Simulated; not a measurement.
Program: an electronic-structure code.

Input file:

```yaml
crystal:
  lattice:
    - [5.3485, 0.0, 0.0]
    - [0.0, 5.3485, 0.0]
    - [0.0, 0.0, 22.359875]
  atoms:
    - { symbol: Ca, position: [0.0, 0.0, 0.044723] }
    - { symbol: F, position: [0.75, 0.75, 0.1045232] }
    - { symbol: F, position: [0.25, 0.75, 0.1045232] }
    - { symbol: Ca, position: [0.5, 0.5, 0.044723] }
    - { symbol: F, position: [0.25, 0.25, 0.1045232] }
    - { symbol: F, position: [0.75, 0.25, 0.1045232] }
    - { symbol: Ca, position: [-0.00173739, 0.50006244, 0.16443399] }
    - { symbol: F, position: [0.75120093, 0.24963327, 0.22218727] }
    - { symbol: F, position: [0.25039534, 0.25030357, 0.2243707] }
    - { symbol: Ca, position: [0.50197552, 8.939e-05, 0.16445282] }
    - { symbol: F, position: [0.24996622, 0.75022571, 0.22449028] }
    - { symbol: F, position: [0.74933967, 0.74967743, 0.22217789] }
    - { symbol: Ca, position: [0.00802231, -0.00093206, 0.28365717] }
    - { symbol: F, position: [0.75899913, 0.74649867, 0.33627998] }
    - { symbol: F, position: [0.24830279, 0.74091734, 0.34839264] }
    - { symbol: Ca, position: [0.49281452, 0.49894646, 0.28356259] }
    - { symbol: F, position: [0.25365484, 0.24080561, 0.34794641] }
    - { symbol: F, position: [0.74111035, 0.24603393, 0.33628733] }
    - { symbol: Ca, position: [-0.0378208, 0.47873295, 0.39974225] }
    - { symbol: F, position: [0.88845987, 0.11674682, 0.44096905] }
    - { symbol: F, position: [0.37706791, 0.17535748, 0.49416042] }
    - { symbol: Ca, position: [0.54000099, -0.02111944, 0.40051634] }
    - { symbol: F, position: [0.16849057, 0.52274303, 0.49874438] }
    - { symbol: F, position: [0.61897404, 0.61856381, 0.44183308] }
    - { symbol: C, position: [0.28776035, 0.34965532, 0.53106011] }
    - { symbol: F, position: [0.12970992, 0.24585724, 0.56792158] }
    - { symbol: F, position: [0.47117041, 0.4538069, 0.55998753] }
basis:
  ecutwfc: 420.0
kpoints:
  mp_grid: { grid: [3, 3, 1] }
hamiltonian:
  xc: lda
  pseudopotentials: { kind: paw, paw: { folder: soft_1 } }
scf:
  occupations: { method: gaussian, width: 0.02 }
  lower_state_search: "off"
neb:
  images: 5
  f_tol: 0.03
  initial_path: idpp
  max_iterations: 80
  constraints: [{ sites: [0, 1, 2, 3, 4, 5] }]
  final_atoms:
    - { symbol: Ca, position: [0.0, 0.0, 0.04472297] }
    - { symbol: F, position: [0.75, 0.75, 0.10452317] }
    - { symbol: F, position: [0.25, 0.75, 0.10452317] }
    - { symbol: Ca, position: [0.5, 0.5, 0.04472297] }
    - { symbol: F, position: [0.25, 0.25, 0.10452317] }
    - { symbol: F, position: [0.75, 0.25, 0.10452317] }
    - { symbol: Ca, position: [-0.00170551, 0.5001479, 0.16448242] }
    - { symbol: F, position: [0.74927521, 0.25071368, 0.22221122] }
    - { symbol: F, position: [0.25022373, 0.25024245, 0.22441657] }
    - { symbol: Ca, position: [0.50203577, 0.0001588, 0.16446674] }
    - { symbol: F, position: [0.25051845, 0.75017615, 0.22449642] }
    - { symbol: F, position: [0.75126361, 0.75080622, 0.22218709] }
    - { symbol: Ca, position: [0.00805073, 0.00163174, 0.28362231] }
    - { symbol: F, position: [0.74193423, 0.75432112, 0.33633564] }
    - { symbol: F, position: [0.25304041, 0.76004912, 0.3483904] }
    - { symbol: Ca, position: [0.49288013, 0.50169151, 0.28369339] }
    - { symbol: F, position: [0.24761606, 0.26012292, 0.34801544] }
    - { symbol: F, position: [0.76003481, 0.25491072, 0.33631607] }
    - { symbol: Ca, position: [-0.03862459, 0.52217882, 0.40050566] }
    - { symbol: F, position: [0.33272867, -0.01780098, 0.49892516] }
    - { symbol: F, position: [0.032628, 0.05496928, 0.56062262] }
    - { symbol: Ca, position: [0.53916838, 0.02223529, 0.39977464] }
    - { symbol: F, position: [0.12760975, 0.33176743, 0.49447578] }
    - { symbol: F, position: [0.8829473, 0.88312719, 0.44177426] }
    - { symbol: C, position: [0.21637247, 0.15692857, 0.5313328] }
    - { symbol: F, position: [0.61376624, 0.38408521, 0.44111627] }
    - { symbol: F, position: [0.37661652, 0.25941856, 0.56786151] }
  order_check: true
```

Launched with:

```bash
$ dft run input.yaml --threads 4 --pin off --max-ram 10240MiB --backend cpu --events-out ev --progress --plain --runs-dir out
```

Problem. What happens?

Solution. The run ended unconverged.

```
[...]
Error: did not converge after 100 iterations: dr2 = 9.52e-2 (threshold 1.00e-7), under the density mixer `msr1`, which `scf.mixing.algorithm: auto` chose by the deck's other keys (type `scf.mixing.algorithm: msr1` to keep it); raise `scf.max_iter`, which need not help a stalled SCF, or adjust the mixing (`scf.mixing`) or, under a smearing, its width (`scf.occupations.width`, in either direction: another width is another result) — the other mixer that `auto` picks from is left to try …
```

Timing: 3 timed runs behind this (inputs of 27 atoms; 1 unconverged or failed) lasted 91 s to 3 min of wall time each, on 4 threads of AMD EPYC 9R45 (Zen 5). The hosts were shared, and the program was a development build.
